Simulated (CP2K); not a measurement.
CSO:

```xyz
3
Lattice="4.4638 0.0000 0.0000 -1.4332 4.2274 0.0000 -0.5424 -0.7567 4.1416" Properties=species:S:1:pos:R:3 pbc="T T T"
S     0.4029    0.5621    4.1354
O     2.1384    2.9830    1.8075
C     1.6242    2.2656    1.0286
```

The cell comes from a database or a generator and needn't be the stable form of this composition.

* Program: CP2K 2026.2
* Task: relaxation of cell and atoms
* Functional: LDA
* Potentials or basis: GTH_POTENTIALS S GTH-PADE-q6, O GTH-PADE-q6, C GTH-PADE-q4; TZVP-MOLOPT-PBE-GTH basis
* Density cutoff: 8163 eV
* k mesh: 5 × 5 × 5
* Occupations: fermi-dirac, width 0.1 eV
* Spin: no spin polarisation

At the start: pressure -1.6 GPa; volume 26.05 Å³/atom.

Q: How do energy, volume and symmetry change on relaxing?

A: Over 40 steps the energy falls by 42.7 meV/atom and the volume is 18.15 Å³/atom (-30.3 %); space group Cm (No. 8, to 0.05 Å).

Step by step:
| step | energy change (eV) | largest force (eV/Å) | volume (Å³) |
| --- | --- | --- | --- |
| 1 | 0.0000 | 0.8121 | 78.15 |
| 2 | -0.0004 | 0.9963 | 78.04 |
| 3 | -0.0044 | 0.0230 | 78.02 |
| 4 | -0.0048 | 0.0455 | 77.96 |
| 5 | -0.0108 | 0.5068 | 76.49 |
| 6 | -0.0188 | 0.8875 | 74.17 |
| 7 | -0.0316 | 1.5981 | 67.24 |
| 8 | -0.0396 | 1.3595 | 64.14 |
| 9 | -0.0567 | 0.3680 | 63.50 |
| 10 | -0.0595 | 0.2185 | 65.41 |
| 11 | -0.0602 | 0.0891 | 65.51 |
| 12 | -0.0606 | 0.0702 | 65.24 |
| 13 | -0.0621 | 0.0748 | 64.16 |
| 14 | -0.0628 | 0.0886 | 64.13 |
| 15 | -0.0643 | 0.1527 | 64.33 |
| 16 | -0.0652 | 0.1793 | 64.32 |
| 17 | -0.0709 | 0.2957 | 63.64 |
| 18 | -0.0815 | 0.4055 | 61.67 |
| 19 | -0.0994 | 0.4974 | 56.66 |
| 20 | -0.1058 | 0.3675 | 56.17 |
| 21 | -0.1089 | 0.0349 | 56.73 |
| 22 | -0.1094 | 0.0242 | 55.98 |
| 23 | -0.1097 | 0.0251 | 55.68 |
| 24 | -0.1100 | 0.0149 | 55.49 |
| 25 | -0.1101 | 0.0155 | 55.50 |
| 26 | -0.1115 | 0.0773 | 55.65 |
| 27 | -0.1135 | 0.1391 | 55.67 |
| 28 | -0.1168 | 0.1859 | 55.43 |
| 29 | -0.1187 | 0.1255 | 55.14 |
| 30 | -0.1191 | 0.0667 | 54.99 |
| 31 | -0.1192 | 0.0676 | 54.83 |
| 32 | -0.1194 | 0.0804 | 54.58 |
| 33 | -0.1198 | 0.0849 | 54.36 |
| 34 | -0.1209 | 0.0809 | 54.06 |
| 35 | -0.1230 | 0.0748 | 53.83 |
| 36 | -0.1263 | 0.0680 | 53.81 |
| 37 | -0.1274 | 0.0371 | 54.13 |
| 38 | -0.1279 | 0.0213 | 54.39 |
| 39 | -0.1280 | 0.0118 | 54.46 |
| 40 | -0.1280 | 0.0118 | 54.46 |

Final structure:
```xyz
3
Lattice="3.8185 0.0000 0.0000 -0.5422 3.8262 0.0000 -0.4813 -0.6415 3.7276" Properties=species:S:1:pos:R:3 pbc="T T T"
S     0.5120    0.5210    3.6126
O     2.3477    2.7060    1.6780
C     1.7666    2.0438    0.9099
```

Caveat: the volume moved by over 15 % at a fixed basis, so the end points are rough; the basis of atomic orbitals isn't converged, which shifts pressures, moduli and gaps.

Timing: the LDA cell relaxation behind this (3 atoms in its input) took 4 min on one thread of Arm Neoverse V2. The command was `OMP_NUM_THREADS=1 cp2k.psmp -i cso_vcrelax.inp -o cso_vcrelax.out`. The host was shared, so the time is rough.
